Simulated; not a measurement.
# LiMg: relaxation and properties

Aim: for LiMg, relax cell and atoms and repeat the electronic structure at other levels of theory.

Program: the unnamed code. Level of theory: DFT PBE, scalar-relativistic, plane waves, PAW. These are calculated values, not measurements.

### Step 1. Starting point

It takes space group Pm-3m (No. 221, cubic). The conventional cell has a = 3.415 Å, b = 3.415 Å, c = 3.415 Å, α = 90.00°, β = 90.00°, γ = 90.00°. Li (site symmetry m-3m) has 8 Mg at 2.96 Å as nearest neighbours. Mg (site symmetry m-3m) is surrounded by 8 Li at 2.96 Å.

As a file:

```
CELL_PARAMETERS angstrom
3.41533 0.00000 0.00000
0.00000 3.41533 0.00000
0.00000 0.00000 3.41533
ATOMIC_POSITIONS crystal
Li 0.00000 0.00000 0.00000
Mg 0.50000 0.50000 0.50000
```

The structure comes from the Materials Project (structure only).

### Step 2. Quick check of gap, pressure and forces

The input, input.yaml:

```yaml
crystal:
  lattice:
    - [3.415326, 0.0, 0.0]
    - [0.0, 3.415326, 0.0]
    - [0.0, 0.0, 3.415326]
  atoms:
    - { symbol: Li, position: [0.0, 0.0, 0.0] }
    - { symbol: Mg, position: [0.5, 0.5, 0.5] }
basis:
  ecutwfc: 420
kpoints:
  mp_grid: { grid: [6, 6, 6] }
hamiltonian:
  xc: pbe
scf:
  occupations: { method: gaussian, width: 0.1 }
output:
  forces: true
  stress: true
  eigenvalues: true
```

The run is started by

```
dft run input.yaml --threads 2 --pin off --max-ram 5120MiB --backend cpu --events-out ev --progress --plain --runs-dir out
```

The program printed (excerpt; [...] marks lines left out):

```text
Warning: RAYON_NUM_THREADS=2 ignored (pool sized by the plan → 2); use --threads N
[...]
Pseudopotentials: kind: paw
Pseudopotential: Li, paw, valence charge 3, recommended cutoff 420 eV (normal), Li.paw
Pseudopotential: Mg, paw, valence charge 10, recommended cutoff 420 eV (normal), Mg.paw
Functional definition: PBE
[...]
Crystal: 2 atoms, lattice volume = 39.838 Å³
Basis set: ecut = 420 eV, 751 PW (Γ), exchange–correlation on 48×48×48 points (8 copies of the dense FFT grid, shifted against one another)
Bands: 11, of which v1, the nominal top of the filled ones, is band 7 counted from 1 (6 counted from 0)
Symmetry: 48 space group operations
Space group: Pm-3m (ITA 221), of the structure as read, at distance tolerance 3.4e-5 Å
k-points: 20 of 216
[...]
SCF iter   1: F=—  HF=-2128.562591 eV  |F-HF|=—  |Δ(HF+E_count)|=         —  Δρ=5.39e-4  dr2=8.73e-5  ethr=1.77e-3  ⟨swp⟩=5.0  Hψ=1307  notcnv=0
[...]
SCF iter   6: F=-2128.562428 eV  HF=-2128.562428 eV  |F-HF|=8.19e-12  |Δ(HF+E_count)|=  1.71e-10  Δρ=1.77e-7  dr2=3.95e-12  ethr=1.00e-12  ⟨swp⟩=1.9  Hψ=710  notcnv=0
[...]
SCF converged after 6 iterations
Free energy (F): -2128.562428 eV
[...]
E sigma→0 (E₀):  -2128.558862 eV
Entropy (-TS):   -0.007132 eV (-3.566 meV/atom)
Fermi energy:    3.829163 eV
[...]
--- Forces (eV/Å), atoms counted from 1 ---
  atom   1  Li    -0.00000000     0.00000000     0.00000000
  atom   2  Mg     0.00000000    -0.00000000    -0.00000000
[...]
--- Stress (GPa, compression-positive) ---
        0.471412      -0.000000       0.000000
       -0.000000       0.471412       0.000000
        0.000000      -0.000000       0.471412
  P = ⅓ Tr σ = 0.4714 GPa (4.714 kbar)
--- Band table (eV; the first three rows and the last of 20) ---
  k-point 0: bands = ["-72.0568", "-42.2697", "-38.8066", "-38.8066", "-38.8066", "-1.8000", "8.9134", "8.9134", "8.9134", "9.7039", "9.7039"]
[...]
```

Wall time 0.26 s (2 threads of Intel Xeon 6975P-C (Granite Rapids), shared host); peak memory 0.4 GiB.

Read-out: pressure 0.5 GPa, largest force 0.00 eV/Å, gap on this mesh none (metal). By this gap the next run takes a mesh of 12×12×12.

### Step 3. The relaxation

Edit input.yaml of step 2 so:

```diff
@@ -11,3 +11,3 @@
 kpoints:
-  mp_grid: { grid: [6, 6, 6] }
+  mp_grid: { grid: [12, 12, 12] }
 hamiltonian:
@@ -20 +20,6 @@
   eigenvalues: true
+relax:
+  adjacent_minimum: "off"
+  f_tol: 0.005
+  max_steps: 80
+  cell: { stress_tol: 0.05 }
```

The run is started by

```
dft run input.yaml --threads 2 --pin off --max-ram 5120MiB --backend cpu --events-out ev --progress --plain --runs-dir out
```

The program printed (excerpt; [...] marks lines left out):

```text
Warning: RAYON_NUM_THREADS=2 ignored (pool sized by the plan → 2); use --threads N
[...]
[... 4 set-up lines as earlier in the session ...]
[...]
Crystal: 2 atoms, lattice volume = 39.838 Å³
Basis set: ecut = 420 eV, 751 PW (Γ), exchange–correlation on 48×48×48 points (8 copies of the dense FFT grid, shifted against one another)
Bands: 11, of which v1, the nominal top of the filled ones, is band 7 counted from 1 (6 counted from 0)
[... 2 set-up lines as earlier in the session ...]
k-points: 84 of 1728
[...]
SCF iter   1: F=—  HF=-2128.615873 eV  |F-HF|=—  |Δ(HF+E_count)|=         —  Δρ=5.14e-4  dr2=9.06e-5  ethr=1.77e-3  ⟨swp⟩=5.0  Hψ=5479  notcnv=0
[...]
  atom   2  Mg     0.00000000    -0.00000000     0.00000000
[...]
--- Stress (GPa, compression-positive) ---
        0.013363       0.000000      -0.000000
        0.000000       0.013363      -0.000000
       -0.000000      -0.000000       0.013363
  P = ⅓ Tr σ = 0.0134 GPa (0.134 kbar)
--- Band table (eV; the first three rows and the last of 84) ---
  k-point 0: bands = ["-72.1542", "-42.3894", "-38.9044", "-38.9044", "-38.9044", "-1.8457", "8.7782", "8.7782", "8.7782", "9.5874", "9.5874"]
[...]
--- Relaxed structure (2 steps of the walk, 2 accepted, 1 SCFs on fresh bases) ---
  F+E_penalty+E_count = -2128.61636354 eV   max|allowed force component| = 1.074e-30 eV/Å   (the final SCF, on the basis selected at the relaxed cell)
  cell:  # Å, volume = 40.3989 Å³
    - [3.4312815146616007, -6.219148778750448e-35, -3.209883240645393e-35]
    - [-6.219148778750448e-35, 3.4312815146616007, 0.0]
    - [-3.209883240645393e-35, 0.0, 3.4312815146616007]
  atoms:
    - { symbol: Li, position: [3.665402552645643e-34, -9.398468083706777e-36, 0.0] }
    - { symbol: Mg, position: [0.5, 0.5, 0.5] }
```

It took 1.8 s on 2 threads of Intel Xeon 6975P-C (Granite Rapids), shared host; peak memory 0.46 GiB.

Relaxation path:

```
step  energy from step 1 (eV/cell)  largest force component (eV/Å)  pressure (GPa)  volume (Å³)
   1                        0.0000                          0.0000            0.38        39.84
   2                       -0.0007                          0.0000            0.01        40.40
   3                       -0.0007                          0.0000            0.01        40.40
```

Step 1 is the start. Step 3 repeats the geometry before it on a plane-wave basis chosen anew for that cell, so its energy need not be comparable with the rows above.

|  | before | after | change |
| --- | --- | --- | --- |
| a (Å) | 3.415 | 3.431 | +0.5 % |
| b (Å) | 3.415 | 3.431 | +0.5 % |
| c (Å) | 3.415 | 3.431 | +0.5 % |
| volume (Å³/atom) | 19.92 | 20.20 | +1.4 % |
| shortest distance (Å) | 2.958 | 2.972 | +0.5 % |
| space group (0.01 Å) | Pm-3m | Pm-3m | same |

The run keeps the 48 symmetry operations of the start, so it could not have lowered the symmetry.

### Step 4. Level of theory: HSE06

The input, input.yaml:

```yaml
crystal:
  lattice:
    - [3.4312815147, 0.0, 0.0]
    - [0.0, 3.4312815147, 0.0]
    - [0.0, 0.0, 3.4312815147]
  atoms:
    - { symbol: Li, position: [0.0, 0.0, 0.0] }
    - { symbol: Mg, position: [0.5, 0.5, 0.5] }
basis:
  ecutwfc: 420
kpoints:
  mp_grid: { grid: [8, 8, 8] }
  band_path:
    path:
      - [[0.0, 0.0, 0.0], [0.0, 0.5, 0.0], [0.5, 0.5, 0.0], [0.0, 0.0, 0.0], [0.5, 0.5, 0.5], [0.0, 0.5, 0.0]]
      - [[0.5, 0.5, 0.5], [0.5, 0.5, 0.0]]
    npoints: 4
hamiltonian:
  xc: hse06
scf:
  occupations: { method: gaussian, width: 0.1 }
output:
  forces: true
  stress: true
  eigenvalues: true
  populations: true
  dos: { projected: true, de: 0.02 }
  bader: false
  write_density: true
  write_potential: true
  elf: true
  volumetric_format: npy
```

The run is started by

```
dft run input.yaml --threads 2 --pin off --max-ram 5120MiB --backend cpu --events-out ev --progress --plain --runs-dir out
```

The program printed:

```text
Warning: output.stress: scf.convergence.dr2_threshold = 1e-7 eV (the SCF's general default) is looser than the 2e-10 eV advised for a printed stress (1e-10 eV for each atom of the cell: 2). What an SCF threshold leaves in a stress goes as its square root, and in the free energy as the threshold itself, and one threshold admits the most on a small cell: of the crystals measured, under no hybrid functional and no lock of the moments, on runs that ended without the residual-converged pass, on stresses that held no estimate of that error, the worst erred by over 100 MPa in a component at 1e-7 eV an atom and by under 5 at 1e-10. Set scf.convergence.dr2_threshold to 2e-10 eV or tighter. The threshold is an SCF's pass mark: one that does not reach it within its budget of iterations ends unconverged, or closes short of it on a stop that the run arms, and scf.convergence.dr2_threshold's page says what that costs each kind of run
Warning: output.stress: scf.exx.energy_threshold = 1e-6 eV is looser than the 2e-8 eV advised for a stress under a hybrid functional (1e-8 eV for each atom of the cell: 2). Every SCF of the exchange loop can meet its threshold on dr2 while the loop round them stops early: no threshold on dr2 bounds what that leaves in the stress. Set scf.exx.energy_threshold to 2e-8 eV or tighter. The threshold is the loop's pass mark: a loop that does not reach it within its budget of cycles ends unconverged, and scf.exx.energy_threshold's page has the law
Warning: RAYON_NUM_THREADS=2 ignored (pool sized by the plan → 2); use --threads N
Engine: dft, x86_64-unknown-linux-gnu
[... 3 set-up lines as earlier in the session ...]
Functional definition: HSE06
  parameter a = 0.25
  parameter omega = 0.11/bohr
  exchange = pbe_x - a*pbe_x_sr(omega) + a*exact_x_sr(omega)
  correlation = pbe_c
Crystal: 2 atoms, lattice volume = 40.399 Å³
Basis set: ecut = 420 eV, 751 PW (Γ), exchange–correlation on 48×48×48 points (8 copies of the dense FFT grid, shifted against one another)
Bands: 11, of which v1, the nominal top of the filled ones, is band 7 counted from 1 (6 counted from 0)
[... 2 set-up lines as earlier in the session ...]
k-points: 35 of 512
Non-local potential: Li, projectors of the file, l = 0: 3, l = 1: 2, l = 2: 1
Non-local potential: Mg, projectors of the file, l = 0: 3, l = 1: 2, l = 2: 1
PAW form: soft (Blöchl's): semilocal exchange-correlation on the pseudo side does not see the compensation charge
PAW frozen core: Mg, regenerated for the run's functional, and the local potential with it (the file was generated under x = pbe(κ = 0.804, μ = 0.2195149727645171), c = pbe(β = 0.06672455060314922))
PAW one-centre angular grid: Li, 110 points (default); XC on 96 Gauss nodes
PAW one-centre angular grid: Mg, 110 points (default); XC on 96 Gauss nodes
Initial density: superposition of atomic densities (neutral atoms: chi_scale 0, normalization atom), corrected by the library's trained network
Initial wavefunctions: pseudopotential atomic-orbital guess
Functional: x = pbe(κ = 0.804, μ = 0.2195149727645171), c = pbe(β = 0.06672455060314922), warm-up for x = pbe(κ = 0.804, μ = 0.2195149727645171) + 0.25 (exact − pbe) at short range (hse, ω = 0.20786987370883472 Å⁻¹), c = pbe(β = 0.06672455060314922); HSE06 as pw.x's `hse` composes it (authors' and Libxc's form: `xc: wpbeh`)
SCF iter   1: F=—  HF=-2128.622292 eV  |F-HF|=—  |Δ(HF+E_count)|=         —  Δρ=4.97e-4  dr2=8.44e-5  ethr=1.77e-3  ⟨swp⟩=10.4  Hψ=2087  notcnv=0
preconditioner: auto → none  [insulator: Δε(μ)=0.188 eV  Ē_g=7.400 eV  σ=0.100 eV  W_gap=0.82  n_scr=6 (ndim 8)  ℏωp=10.1 eV  f_vac=0.000  D(μ)=0.54/eV (n_scr^D=0)]
SCF iter   2: F=—  HF=-2128.622366 eV  |F-HF|=—  |Δ(HF+E_count)|=   7.30e-5  Δρ=2.52e-4  dr2=2.19e-5  ethr=6.50e-7  ⟨swp⟩=3.5  Hψ=839  notcnv=0
iter 3 solved again at ethr=1.84e-10 eV; its pass at ethr=1.69e-7 eV (dr2=2.40e-8 eV) is discarded
SCF iter   3: F=—  HF=-2128.622378 eV  |F-HF|=—  |Δ(HF+E_count)|=   1.28e-5  Δρ=1.15e-5  dr2=3.13e-8  ethr=1.84e-10  ⟨swp⟩=4.5  Hψ=1681  notcnv=0
SCF iter   4: F=—  HF=-2128.622378 eV  |F-HF|=—  |Δ(HF+E_count)|=   2.47e-8  Δρ=2.47e-6  dr2=1.03e-9  ethr=1.84e-10  ⟨swp⟩=3.0  Hψ=801  notcnv=0
SCF iter   5: F=-2128.622378 eV  HF=-2128.622378 eV  |F-HF|=8.19e-12  |Δ(HF+E_count)|=  3.77e-10  Δρ=2.43e-7  dr2=3.30e-11  ethr=7.89e-12  ⟨swp⟩=2.9  Hψ=660  notcnv=0
SCF 1 converged in 5 iterations: F = -2128.622378 eV  dr2 = 3.30e-11
Initial density: handed on by an earlier stage of this run
Initial wavefunctions: those handed on with the density
Functional: x = pbe(κ = 0.804, μ = 0.2195149727645171) + 0.25 (exact − pbe) at short range (hse, ω = 0.20786987370883472 Å⁻¹), c = pbe(β = 0.06672455060314922); HSE06 as pw.x's `hse` composes it (authors' and Libxc's form: `xc: wpbeh`)
Exchange kernel: α = 0.2500, screened, ω = 0.2079 Å⁻¹, Wigner–Seitz truncation, v(0) = 1046.9157 eV·Å³, q-mesh 8×8×8, nearest image of the exchange supercell L = 27.45 Å, pair-density grid 15×15×15, without the augmentation charges, whose exchange is taken in its separable form by FFT convolution over the k-point mesh (sized by the pseudopotential files, 24×24×24 at the most), smooth part of the exact exchange by density-matrix convolution
Frozen-core exchange: fock
iter 1 solved again at ethr=9.35e-6 eV; its pass at ethr=1.00e-1 eV (dr2=1.22e-3 eV) is discarded
SCF iter   1: F=—  HF=-2128.944007 eV  |F-HF|=—  |Δ(HF+E_count)|=         —  Δρ=3.11e-3  dr2=1.44e-3  ethr=9.35e-6  ⟨swp⟩=4.3  Hψ=2093  notcnv=0
preconditioner: auto → none  [insulator: Δε(μ)=0.223 eV  Ē_g=8.278 eV  σ=0.100 eV  W_gap=0.88  n_scr=6 (ndim 8)  ℏωp=10.1 eV  f_vac=0.000  D(μ)=0.37/eV (n_scr^D=0)]
SCF iter   2: F=—  HF=-2128.942276 eV  |F-HF|=—  |Δ(HF+E_count)|=   1.73e-3  Δρ=9.03e-4  dr2=2.59e-4  ethr=9.35e-6  ⟨swp⟩=3.0  Hψ=749  notcnv=0
SCF iter   3: F=—  HF=-2128.942158 eV  |F-HF|=—  |Δ(HF+E_count)|=   1.18e-4  Δρ=1.06e-4  dr2=8.13e-5  ethr=9.79e-7  ⟨swp⟩=3.9  Hψ=816  notcnv=0
SCF iter   4: F=—  HF=-2128.943234 eV  |F-HF|=—  |Δ(HF+E_count)|=   1.08e-3  Δρ=2.71e-4  dr2=1.21e-5  ethr=2.38e-8  ⟨swp⟩=4.0  Hψ=1223  notcnv=0
SCF iter   5: F=-2128.943220 eV  HF=-2128.943220 eV  |F-HF|=5.32e-7  |Δ(HF+E_count)|=   1.42e-5  Δρ=6.61e-6  dr2=5.24e-7  ethr=2.38e-8  ⟨swp⟩=3.4  Hψ=850  notcnv=0
SCF 2 stopped early in 5 iterations: F = -2128.943220 eV  dr2 = 5.24e-7
hybrid outer 1: dexx = +9.528e-4 eV, tail = 1.55e-5 eV
Exchange kernel: α = 0.2500, screened, ω = 0.2079 Å⁻¹, Wigner–Seitz truncation, v(0) = 1046.9157 eV·Å³, q-mesh 8×8×8, nearest image of the exchange supercell L = 27.45 Å, pair-density grid 15×15×15, without the augmentation charges, whose exchange is taken in its separable form by FFT convolution over the k-point mesh (sized by the pseudopotential files, 24×24×24 at the most), smooth part of the exact exchange by density-matrix convolution
Frozen-core exchange: fock
SCF iter   1: F=—  HF=-2128.943141 eV  |F-HF|=—  |Δ(HF+E_count)|=         —  Δρ=1.13e-5  dr2=9.38e-8  ethr=5.95e-7  ⟨swp⟩=3.5  Hψ=869  notcnv=0
preconditioner: auto → none  [insulator: Δε(μ)=0.223 eV  Ē_g=8.280 eV  σ=0.100 eV  W_gap=0.88  n_scr=6 (ndim 8)  ℏωp=10.1 eV  f_vac=0.000  D(μ)=0.37/eV (n_scr^D=0)]
SCF iter   2: F=-2128.943141 eV  HF=-2128.943141 eV  |F-HF|=1.89e-9  |Δ(HF+E_count)|=   8.35e-8  Δρ=4.79e-6  dr2=7.29e-9  ethr=6.86e-10  ⟨swp⟩=4.0  Hψ=1021  notcnv=0
SCF 3 converged in 2 iterations: F = -2128.943141 eV  dr2 = 7.29e-9
  Residual-converged pass: ⟨swp⟩=2.8  Hψ=657  notcnv=0  max |occ|·‖R‖ = 2.3e-6 eV (tolerance 2.4e-6 eV)  dr2=7.29e-9  dr2_onsite=4.85e-10  max |Δocc| = 7.8e-13
hybrid outer 2: dexx = +4.280e-8 eV, tail = 2.03e-8 eV, Δε = 2.33e-3 eV (about 1.86e-4 eV left of the loop's levels)
NSCF: frozen V_eff on 26 k-points
hybrid SCF converged: 2 outer / 7 inner (+5 warm-up), last move |dexx| = 4.28e-8 eV, tail = 2.03e-8 eV
Stability not checked: this state was not tested for a lower state beside it, because the functional holds exact exchange (a hybrid, or Hartree-Fock), whose exchange loop this test does not read (fock_operator; see scf.lower_state_search)
Free energy (F): -2128.943141 eV
Frozen-core exchange: fock
Harris-Foulkes:  -2128.943141 eV  (|F-HF|=1.89e-9)
Internal energy: -2128.941314 eV  (E = F + TS)
E sigma→0 (E₀):  -2128.942228 eV
Entropy (-TS):   -0.001827 eV (-0.914 meV/atom)
Fermi energy:    3.559438 eV
--- Per-component energies (eV) ---
  E_band       = -499.419543
  E_kinetic    = 96.343628
  E_local      = -1845.301899  (includes V_loc(G=0)·N_el)
  E_nonlocal   = 61.878489
  E_hartree    = 660.178325
  E_xc         = -31.936362
  E_vxc        = -40.604840  (∫ρ·V_xc dr)
  E_exx        = -61.991210  (= α·E_x^exact, valence–valence)
  E_paw        = -258.187328  (= ΣΔE_a)
  E_vpaw       = 31.888846  (= ΣTr[D̂ρ^β])
  E_aug_tail   = 0.000029  (compensation charges beyond the density's cutoff)
  E_ewald      = -749.890104
  E_core_change = -0.034881  (= ΣΔE_core)
  E_smearing   = -0.001827  (= −TS)
  E_closure    = -0.000000  (closes the sum)
  Σ components = -2128.943141   (vs F -2128.943141, Δ=0.00e0)
--- Forces (eV/Å), atoms counted from 1 ---
  atom   1  Li     0.00000000    -0.00000000    -0.00000000
  atom   2  Mg     0.00000000    -0.00000000    -0.00000000
  max |Σ_I F_I| component: 2.31e-29 eV/Å
--- Stress (GPa, compression-positive) ---
        0.079935      -0.000000       0.000000
       -0.000000       0.079935      -0.000000
        0.000000       0.000000       0.079935
  P = ⅓ Tr σ = 0.0799 GPa (0.799 kbar)
--- Band table (eV; the first three rows and the last of 35) ---
  k-point 0: bands = ["-77.6955", "-46.0248", "-42.5713", "-42.5713", "-42.5713", "-2.8374", "9.3500", "9.3500", "9.3500", "10.0899", "10.0899"]
  k-point 1: bands = ["-77.6954", "-46.0245", "-42.5723", "-42.5712", "-42.5712", "-2.6321", "7.1058", "9.5384", "9.5384", "10.2922", "12.2964"]
  k-point 2: bands = ["-77.6953", "-46.0235", "-42.5750", "-42.5709", "-42.5709", "-2.0213", "4.7032", "10.0981", "10.0981", "10.8894", "14.1729"]
  k-point 34: bands = ["-77.6943", "-46.0179", "-42.5771", "-42.5771", "-42.5771", "6.3440", "6.3440", "6.3440", "6.6056", "6.6056", "6.6056"]
--- Löwdin populations: 2 sites ---
  site symbol       q [e]
     0     Li      3.1484
     1     Mg      9.2704
  spilling = 0.044708 (of n_electrons = 13.000000)
```

It took 97 s on 2 threads of Intel Xeon 6975P-C (Granite Rapids), shared host; peak memory 1.9 GiB.

By site:

```csv
atom,Löwdin electrons
Li1,3.15
Mg2,9.27
```

The Löwdin counts miss 0.58 of the 13 electrons, which the atomic orbitals do not span, so they are no charges.

bands.tsv at the labelled points (eV, zero at the Fermi level; the bands nearest the Fermi level):

```
point  band 6  band 7  band 8  band 9  band 10
    Γ   -6.40    5.79    5.79    5.79     6.53
    X   -3.71   -2.25    8.29    8.29     9.05
    M   -0.54   -0.54    0.54    2.53    10.88
    Γ   -6.40    5.79    5.79    5.79     6.53
    R    2.79    2.79    2.79    3.05     3.05
    X   -3.71   -2.25    8.29    8.29     9.05
    R    2.79    2.79    2.79    3.05     3.05
    M   -0.54   -0.54    0.54    2.53    10.88
```

Counts of states by energy window (eV from the Fermi level), total and by projection:

| from | to | total | Li 2s | Mg 3s |
| --- | --- | --- | --- | --- |
| -6 | -5 | 0.23 | 0.12 | 0.11 |
| -5 | -4 | 0.38 | 0.16 | 0.21 |
| -4 | -3 | 0.50 | 0.14 | 0.34 |
| -3 | -2 | 0.40 | 0.09 | 0.26 |
| -2 | -1 | 0.53 | 0.23 | 0.18 |
| -1 | 0 | 0.87 | 0.31 | 0.13 |
| 0 | 1 | 0.63 | 0.13 | 0.07 |
| 1 | 2 | 0.41 | 0.05 | 0.09 |
| 2 | 3 | 0.76 | 0.12 | 0.14 |

The solved bands begin to run out at 3.0 eV, so nothing above is shown.

A further 10 or so states lie below the table's range.

Density in a lattice plane of the grid's cell (edges 3.43 and 3.43 Å, at 0.000 of the third edge), which holds Li.

Ten even steps from ' ' (0.06 e/Å³) to '@' (9.49 e/Å³):
```
##**--..                                  ..--**
----..                                      ..--
..                                              
                                                
                                                
                                                
                                                
                                                
                                                
                                                
                                                
                                                
                                                
                                                
                                                
                                                
..                                              
----..                                      ..--
##**--..                                  ..--**
@@%%++::                                  ::++%%
```
Columns run along the first of these edges and rows up along the second, over one cell in 24 and 20 even steps from the bottom left corner. Atoms in the plane (fractional): Li at (0.00, 0.00).

ELF in the same plane.

Ten even steps from ' ' (0.03) to '@' (1.00):
```
@@@@@@**..      ::--==++++++==--::      ..**@@@@
@@%%**--      ..--====++++++====--..      --**%%
==--::        ::--==++++++++++==--::        ::--
            ::--==++++++++++++++==--::          
        ..::--==++++++******++++++==--::..      
......::::--==++++**************++++==--::::....
::::----====++++******************++++====----::
========++++++**********************++++++======
====++++++++**************************++++++++==
++++++++++++**************************++++++++++
====++++++++**************************++++++++==
========++++++**********************++++++======
::::----====++++******************++++====----::
......::::--==++++**************++++==--::::....
        ..::--==++++++******++++++==--::..      
            ::--==++++++++++++++==--::          
==--::        ::--==++++++++++==--::        ::--
@@%%**--      ..--====++++++====--..      --**%%
@@@@@@**..      ::--==++++++==--::      ..**@@@@
@@@@@@##::      ::--====++====--::      ::##@@@@
```
Columns run along the first of these edges and rows up along the second, over one cell in 24 and 20 even steps from the bottom left corner. Atoms in the plane (fractional): Li at (0.00, 0.00).

Both are smooth fields of the valence electrons: close to the nuclei they are not physical.

Outside the cores ELF peaks at 0.68 between the atoms, 1.7 Å from Mg.

[end of part 1 of 2]
